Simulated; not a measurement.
**SiNi2: lattice vibrations and screening**

The task, for SiNi2: tighten the relaxation for response calculations, compute the phonons at Γ and, if it has a gap, its response to an electric field and read the electric field gradients at the nuclei.

Program: an electronic-structure code. Level of theory: DFT PBE, scalar-relativistic, plane waves, PAW. These are calculated values, not measurements.

1 further run of the same task is left out (set aside as unsound or not needed).

## 1. The starting structure

The structure is orthorhombic, space group Pnma (No. 62). Conventional cell: a = 5.022 Å, b = 3.730 Å, c = 7.077 Å, α = 90.00°, β = 90.00°, γ = 90.00°. Si (site symmetry m) is surrounded by 10 Ni at 2.31 to 2.76 Å. Around Ni (site symmetry m) lie 5 Si at 2.35 to 2.58 Å and 8 Ni at 2.57 to 2.72 Å. Ni (site symmetry m) is surrounded by 5 Si at 2.31 to 2.76 Å and 8 Ni at 2.57 to 2.72 Å.

Structure file:

```
CELL_PARAMETERS angstrom
5.02206 0.00000 0.00000
0.00000 3.72991 0.00000
0.00000 0.00000 7.07655
ATOMIC_POSITIONS crystal
Si 0.28678 0.75000 0.61471
Si 0.71322 0.25000 0.38529
Si 0.21322 0.25000 0.11471
Si 0.78678 0.75000 0.88529
Ni 0.95940 0.75000 0.20384
Ni 0.04060 0.25000 0.79616
Ni 0.54060 0.25000 0.70384
Ni 0.45940 0.75000 0.29616
Ni 0.83058 0.75000 0.56030
Ni 0.16942 0.25000 0.43970
Ni 0.66942 0.25000 0.06030
Ni 0.33058 0.75000 0.93970
```

This cell was relaxed beforehand with the same method: volume 11.05 Å³/atom, gap on the mesh none (metal).

## 2. Relaxing to 0.001 eV/Å, with the smearing for a metal

Response runs need a geometry at rest under their own mesh and occupations; hence this stricter relaxation.

input.yaml

```yaml
crystal:
  lattice:
    - [5.022061781, 0.0, 0.0]
    - [0.0, 3.7299093552, 0.0]
    - [0.0, 0.0, 7.0765535566]
  atoms:
    - { symbol: Si, position: [0.2867796788, 0.75, 0.614710862] }
    - { symbol: Si, position: [0.7132203212, 0.25, 0.385289138] }
    - { symbol: Si, position: [0.2132203212, 0.25, 0.114710862] }
    - { symbol: Si, position: [0.7867796788, 0.75, 0.885289138] }
    - { symbol: Ni, position: [0.9593959776, 0.75, 0.2038409279] }
    - { symbol: Ni, position: [0.0406040224, 0.25, 0.7961590721] }
    - { symbol: Ni, position: [0.5406040224, 0.25, 0.7038409279] }
    - { symbol: Ni, position: [0.4593959776, 0.75, 0.2961590721] }
    - { symbol: Ni, position: [0.8305792014, 0.75, 0.5603012839] }
    - { symbol: Ni, position: [0.1694207986, 0.25, 0.4396987161] }
    - { symbol: Ni, position: [0.6694207986, 0.25, 0.0603012839] }
    - { symbol: Ni, position: [0.3305792014, 0.75, 0.9396987161] }
basis:
  ecutwfc: 420
kpoints:
  mp_grid: { grid: [8, 10, 6] }
hamiltonian:
  xc: pbe
scf:
  occupations: { method: fermi_dirac, width: 0.15 }
output:
  forces: true
  stress: true
  eigenvalues: true
relax:
  adjacent_minimum: "off"
  f_tol: 0.001
  max_steps: 60
  cell: { stress_tol: 0.01 }
```

Launch:

```
> dft run input.yaml --threads 4 --pin off --max-ram 10240MiB --backend cpu --events-out ev --progress --plain --runs-dir out
```

Log:

```text
Warning: RAYON_NUM_THREADS=4 ignored (pool sized by the plan → 4); use --threads N
band count auto-derived: 97 (N_el = 160.0; filled up to band 80; 96 by the electrons, moments and atoms)
Engine: dft, x86_64-unknown-linux-gnu
Pseudopotentials: kind: paw
Pseudopotential: Si, paw, valence charge 4, recommended cutoff 420 eV (normal), Si.paw
Pseudopotential: Ni, paw, valence charge 18, recommended cutoff 420 eV (normal), Ni.paw
Functional definition: PBE
  parameter kappa = 0.804
  parameter beta = 0.06672455060314922
  exchange = pbe_x(kappa = kappa, mu = beta*pi^2/3)
  correlation = pbe_c(beta = beta)
Crystal: 12 atoms, lattice volume = 132.557 Å³
Basis set: ecut = 420 eV, 2607 PW (Γ), exchange–correlation on 72×50×96 points (8 copies of the dense FFT grid, shifted against one another)
Bands: 97, of which v1, the nominal top of the filled ones, is band 80 counted from 1 (79 counted from 0)
Symmetry: 8 space group operations
Space group: Pnma (ITA 62), of the structure as read, at distance tolerance 5.1e-5 Å
k-points: 120 of 480
Non-local potential: Si, projectors of the file, l = 0: 2, l = 1: 2, l = 2: 2
Non-local potential: Ni, projectors of the file, l = 0: 3, l = 1: 2, l = 2: 3, l = 3: 1
PAW form: soft (Blöchl's): semilocal exchange-correlation on the pseudo side does not see the compensation charge
PAW one-centre angular grid: Si, 110 points (default); XC on 64 Gauss nodes
PAW one-centre angular grid: Ni, 590 points (default); XC on 64 Gauss nodes
Initial density: superposition of atomic densities (neutral atoms: chi_scale 0, normalization atom), corrected by the library's trained network
Initial wavefunctions: pseudopotential atomic-orbital guess
Functional: x = pbe(κ = 0.804, μ = 0.2195149727645171), c = pbe(β = 0.06672455060314922)
SCF iter   1: F=—  HF=-49267.773277 eV  |F-HF|=—  |Δ(HF+E_count)|=         —  Δρ=7.87e-3  dr2=5.18e-2  ethr=1.77e-3  ⟨swp⟩=5.2  Hψ=41302  notcnv=0  defer=54
preconditioner: auto → Kerker (q_TF=auto, 2.815 Å⁻¹)  [metal: Δε(μ)=0.014 eV  Ē_g=7.403 eV  σ=0.150 eV  W_gap=0.02  n_scr=52 (ndim 8)  ℏωp=31.6 eV  f_vac=0.000  D(μ)=5.15/eV (n_scr^D=38)]
SCF iter   2: F=—  HF=-49267.769408 eV  |F-HF|=—  |Δ(HF+E_count)|=   3.87e-3  Δρ=3.06e-3  dr2=8.35e-3  ethr=3.24e-5  ⟨swp⟩=2.0  Hψ=15018  notcnv=0  defer=61
SCF iter   3: F=—  HF=-49267.769235 eV  |F-HF|=—  |Δ(HF+E_count)|=   1.73e-4  Δρ=6.59e-4  dr2=5.64e-4  ethr=5.22e-6  ⟨swp⟩=1.0  Hψ=11356  notcnv=0  defer=61
SCF iter   4: F=—  HF=-49267.769253 eV  |F-HF|=—  |Δ(HF+E_count)|=   1.76e-5  Δρ=2.00e-4  dr2=3.93e-5  ethr=3.52e-7  ⟨swp⟩=2.8  Hψ=19697  notcnv=0  defer=61
SCF iter   5: F=—  HF=-49267.769183 eV  |F-HF|=—  |Δ(HF+E_count)|=   7.00e-5  Δρ=1.26e-4  dr2=1.34e-5  ethr=2.46e-8  ⟨swp⟩=2.1  Hψ=17157  notcnv=0  defer=61
SCF iter   6: F=—  HF=-49267.769180 eV  |F-HF|=—  |Δ(HF+E_count)|=   2.57e-6  Δρ=4.40e-5  dr2=1.94e-6  ethr=8.39e-9  ⟨swp⟩=2.0  Hψ=16062  notcnv=0  defer=61
SCF iter   7: F=—  HF=-49267.769180 eV  |F-HF|=—  |Δ(HF+E_count)|=   1.12e-7  Δρ=9.68e-6  dr2=1.50e-7  ethr=1.21e-9  ⟨swp⟩=2.1  Hψ=20198  notcnv=0  defer=61
SCF iter   8: F=-49267.769180 eV  HF=-49267.769180 eV  |F-HF|=4.26e-9  |Δ(HF+E_count)|=   2.83e-8  Δρ=1.96e-6  dr2=4.04e-9  ethr=6.25e-11  ⟨swp⟩=8.9  Hψ=48719  notcnv=0
SCF 1 converged in 8 iterations: F = -49267.769180 eV  dr2 = 4.04e-9
relax step   1: F+E_penalty+E_count = -49267.76917999 eV  Δ(F+E_penalty+E_count) = +0.000e0 eV  max|allowed force component| = 3.369e-2 eV/Å  Δτ_max = 0.0000 Å  P = +0.291 GPa  Ω = 132.557 Å³  (8 SCF iters, dr2 threshold 1.00e-7 eV, accepted)
[... 14 lines left out ...]
relax step   2: F+E_penalty+E_count = -49267.76975080 eV  Δ(F+E_penalty+E_count) = -5.708e-4 eV  max|allowed force component| = 2.470e-2 eV/Å  Δτ_max = 0.0016 Å  P = +0.151 GPa  Ω = 132.622 Å³  energy of the carried Pulay correction = -2.188e-5 eV  (6 SCF iters, dr2 threshold 7.18e-7 eV, accepted)
[... 11 lines left out ...]
relax step   3: F+E_penalty+E_count = -49267.77068801 eV  Δ(F+E_penalty+E_count) = -9.372e-4 eV  max|allowed force component| = 1.156e-2 eV/Å  Δτ_max = 0.0069 Å  P = -0.020 GPa  Ω = 132.630 Å³  energy of the carried Pulay correction = -2.450e-5 eV  (6 SCF iters, dr2 threshold 2.15e-7 eV, accepted)
[... 11 lines left out ...]
relax step   4: F+E_penalty+E_count = -49267.77078344 eV  Δ(F+E_penalty+E_count) = -9.543e-5 eV  max|allowed force component| = 6.064e-3 eV/Å  Δτ_max = 0.0042 Å  P = -0.007 GPa  Ω = 132.591 Å³  energy of the carried Pulay correction = -1.160e-5 eV  (6 SCF iters, dr2 threshold 2.93e-8 eV, accepted)
[... 9 lines left out ...]
relax step   5: F+E_penalty+E_count = -49267.77080626 eV  Δ(F+E_penalty+E_count) = -2.282e-5 eV  max|allowed force component| = 8.053e-4 eV/Å  Δτ_max = 0.0014 Å  P = +0.001 GPa  Ω = 132.591 Å³  energy of the carried Pulay correction = -1.147e-5 eV  (6 SCF iters, dr2 threshold 2.30e-9 eV, accepted)
[... 17 lines left out ...]
relax step   6: F+E_penalty+E_count = -49267.77082056 eV  Δ(F+E_penalty+E_count) = -1.430e-5 eV  max|allowed force component| = 8.036e-4 eV/Å  Δτ_max = 0.0000 Å  P = +0.001 GPa  Ω = 132.591 Å³  stress off target by 3.09e-3 GPa  SCF on the basis re-selected at this cell (its energy is not comparable with the rows above)  (10 SCF iters)
basis re-selected at this cell: Δ(F+E_penalty+E_count) = -1.430e-5 eV, ΔP = -0.000 GPa vs the last step (what re-selecting the basis moved, of the pressure what is left beyond the Pulay correction that the steps carried, after the strain that the cell walked since its last selection, with what the two solves' SCF thresholds leave and, on support functions, any second-order correction that the steps lacked; it is no measure of the basis error at this ecutwfc). This SCF's stress stands 3.09e-3 GPa from its target on what of the cell is left free (relax.cell.stress_tol is 1.00e-2 GPa) and its largest allowed force component is 8.04e-4 eV/Å (relax.f_tol is 1.00e-3 eV/Å): within both
SCF converged after 10 iterations
Free energy (F): -49267.770821 eV
Harris-Foulkes:  -49267.770821 eV  (|F-HF|=2.18e-11)
Internal energy: -49267.377851 eV  (E = F + TS)
E sigma→0 (E₀):  -49267.574336 eV
Entropy (-TS):   -0.392970 eV (-32.747 meV/atom)
Fermi energy:    16.968714 eV
--- Per-component energies (eV) ---
  E_band       = -2330.163620
  E_kinetic    = 2454.460867
  E_local      = -31882.603348  (includes V_loc(G=0)·N_el)
  E_nonlocal   = 5196.969760
  E_hartree    = 13612.019978
  E_xc         = -910.654072
  E_vxc        = -1077.609085  (∫ρ·V_xc dr)
  E_paw        = -15106.368320  (= ΣΔE_a)
  E_vpaw       = -4245.425840  (= ΣTr[D̂ρ^β])
  E_aug_tail   = 0.004069  (compensation charges beyond the density's cutoff)
  E_ewald      = -22631.206785
  E_smearing   = -0.392970  (= −TS)
  E_closure    = -0.000000  (closes the sum)
  Σ components = -49267.770821   (vs F -49267.770821, Δ=0.00e0)
--- Forces (eV/Å), atoms counted from 1 ---
  atom   1  Si    -0.00021123    -0.00000000     0.00041558
  atom   2  Si     0.00021123     0.00000000    -0.00041558
  atom   3  Si     0.00021123    -0.00000000     0.00041558
  atom   4  Si    -0.00021123     0.00000000    -0.00041558
  atom   5  Ni     0.00010788     0.00000000    -0.00023686
  atom   6  Ni    -0.00010788     0.00000000     0.00023686
  atom   7  Ni    -0.00010788    -0.00000000    -0.00023686
  atom   8  Ni     0.00010788     0.00000000     0.00023686
  atom   9  Ni     0.00008354    -0.00000000     0.00080357
  atom  10  Ni    -0.00008354     0.00000000    -0.00080357
  atom  11  Ni    -0.00008354    -0.00000000     0.00080357
  atom  12  Ni     0.00008354     0.00000000    -0.00080357
  max |Σ_I F_I| component: 1.04e-17 eV/Å
--- Stress (GPa, compression-positive) ---
       -0.003090       0.000000      -0.000000
        0.000000       0.001882      -0.000000
       -0.000000      -0.000000       0.002923
  P = ⅓ Tr σ = 0.0006 GPa (0.006 kbar)
--- Band table (eV; the first three rows and the last of 120) ---
  k-point 0: bands = ["-86.5718", "-86.5713", "-86.5671", "-86.5671", "-86.4351", "-86.4347", "-86.4283", "-86.4282", "-47.0436", "-47.0409", "-47.0399", "-47.0355", "-47.0023", "-46.9912", "-46.9771", "-46.9677", "-46.9462", "-46.9441", "-46.9204", "-46.9181", "-46.9089", "-46.9078", "-46.9059", "-46.9052", "-46.8643", "-46.8596", "-46.8189", "-46.8189", "-46.7892", "-46.7824", "-46.7575", "-46.7563", "4.3765", "6.9285", "6.9901", "8.8145", "10.3966", "10.8573", "11.6020", "11.9580", "12.2634", "12.3970", "12.5966", "12.6420", "12.8687", "12.9248", "13.0943", "13.2162", "13.5379", "13.6132", "13.7071", "13.7865", "13.8556", "13.8971", "14.2793", "14.3977", "14.4335", "14.5756", "14.6627", "14.7593", "14.8365", "14.8626", "15.0393", "15.0838", "15.0949", "15.1396", "15.1408", "15.2664", "15.3724", "15.3842", "15.4202", "15.6139", "15.6450", "15.7497", "15.7915", "15.8867", "16.0324", "16.0597", "16.3762", "16.7744", "17.6366", "17.8557", "18.7593", "19.2262", "19.4096", "19.8338", "20.4777", "20.4842", "21.1071", "21.4969", "22.0234", "22.1493", "23.1184", "23.2090", "23.4020", "24.6061", "24.7291"]
[... 3 lines left out ...]
--- Relaxed structure (5 steps of the walk, 5 accepted, 1 SCFs on fresh bases) ---
  F+E_penalty+E_count = -49267.77082056 eV   max|allowed force component| = 8.036e-4 eV/Å   (the final SCF, on the basis selected at the relaxed cell)
  cell:  # Å, volume = 132.5911 Å³
    - [5.004217655147201, 2.8453969410350666e-33, 8.536260795404177e-34]
    - [2.113295823281055e-33, 3.7388538322202503, -3.522286269782998e-35]
    - [1.2028387806840997e-33, -6.682641602280893e-35, 7.086629574849646]
  atoms:
    - { symbol: Si, position: [0.2883148762859112, 0.75, 0.6142197469540014] }
    - { symbol: Si, position: [0.7116851237140887, 0.24999999999999997, 0.3857802530459984] }
    - { symbol: Si, position: [0.21168512371408874, 0.24999999999999997, 0.11421974695400149] }
    - { symbol: Si, position: [0.7883148762859111, 0.75, 0.8857802530459984] }
    - { symbol: Ni, position: [0.9590833416736743, 0.75, 0.2052831129587937] }
    - { symbol: Ni, position: [0.040916658326325545, 0.24999999999999997, 0.794716887041206] }
    - { symbol: Ni, position: [0.5409166583263255, 0.24999999999999997, 0.7052831129587936] }
    - { symbol: Ni, position: [0.4590833416736744, 0.75, 0.2947168870412062] }
    - { symbol: Ni, position: [0.8293836336119358, 0.75, 0.5602183656183002] }
    - { symbol: Ni, position: [0.17061636638806427, 0.24999999999999997, 0.43978163438169965] }
    - { symbol: Ni, position: [0.6706163663880642, 0.24999999999999997, 0.06021836561830028] }
    - { symbol: Ni, position: [0.3293836336119357, 0.75, 0.9397816343816996] }
```

It took 73 s on 4 threads of Intel Xeon 6975P-C (Granite Rapids), shared host; peak memory 1.4 GiB.

Step by step:

```
step  E - E(step 1) (eV/cell)  largest force component (eV/Å)  pressure (GPa)  volume (Å³)
   1                   0.0000                          0.0337            0.29       132.56
   2                  -0.0006                          0.0247            0.15       132.62
   3                  -0.0015                          0.0116           -0.02       132.63
   4                  -0.0016                          0.0061           -0.01       132.59
   5                  -0.0016                          0.0008            0.00       132.59
   6                  -0.0016                          0.0008            0.00       132.59
```

Step 1 is the start. Step 6 repeats the geometry before it on a plane-wave basis chosen anew for that cell, so its energy need not be comparable with the rows above.

|  | before | after | change |
| --- | --- | --- | --- |
| a (Å) | 5.022 | 5.004 | -0.4 % |
| b (Å) | 3.730 | 3.739 | +0.2 % |
| c (Å) | 7.077 | 7.087 | +0.1 % |
| volume (Å³/atom) | 11.05 | 11.05 | 0.0 % |
| shortest distance (Å) | 2.310 | 2.316 | +0.3 % |
| space group (0.01 Å) | Pnma | Pnma | same |

The run keeps the 8 symmetry operations of the start, so it could not have lowered the symmetry.

[end of part 1 of 3]
